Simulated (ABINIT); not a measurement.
Here is an ABINIT 10.8.3 (patched build) calculation.

The input run.abi:

```
# Pseudopotentials
pp_dirpath "./"
pseudos "Rh.LDA_PW-JTH.xml, Li.LDA_PW-JTH.xml"

# Structure
acell 5.01212147 5.01212147 8.1760973845
rprim
     1.0000000000     0.0000000000     0.0000000000
    -0.5000000000     0.8660254038     0.0000000000
     0.0000000000     0.0000000000     1.0000000000
ntypat 2
znucl 45 3
natom 2
typat 1 2
xred
     0.6666666667     0.3333333333     0.0000000000
     0.0000000000     0.0000000000     0.5000000000

# Plane-wave basis
ecut 20.0
pawecutdg 40.0

# k points
kptopt 1
ngkpt 14 14 8
nshiftk 1
shiftk 0.0 0.0 0.0

# Exchange and correlation
ixc 7

# Bands and occupations
nband 14
occopt 3
tsmear 0.00183747

# SCF cycle
nstep 100
tolvrs 1.0e-9

# Output
iomode 3
prtwf 0
prtden 0
prteig 0
prtebands 0
```

Potentials or basis: JTH PAW LDA v2.0.

Launch:

```bash
$ abinit run.abi > log 2>&1
```

Q: Estimate the pressure.

A: -7.0 GPa.

Q: Predict the band gap on the k mesh.

A: None (metal or under the smearing width).

Stress tensor (GPa, compression positive):
```
-8.60  0.00  0.00
 0.00 -8.60  0.00
 0.00  0.00 -3.91
```

The LDA single point behind this (2 atoms in its input) took 44 s of wall time on one thread of Arm Neoverse V1. The host was shared with other jobs, which can slow a run.
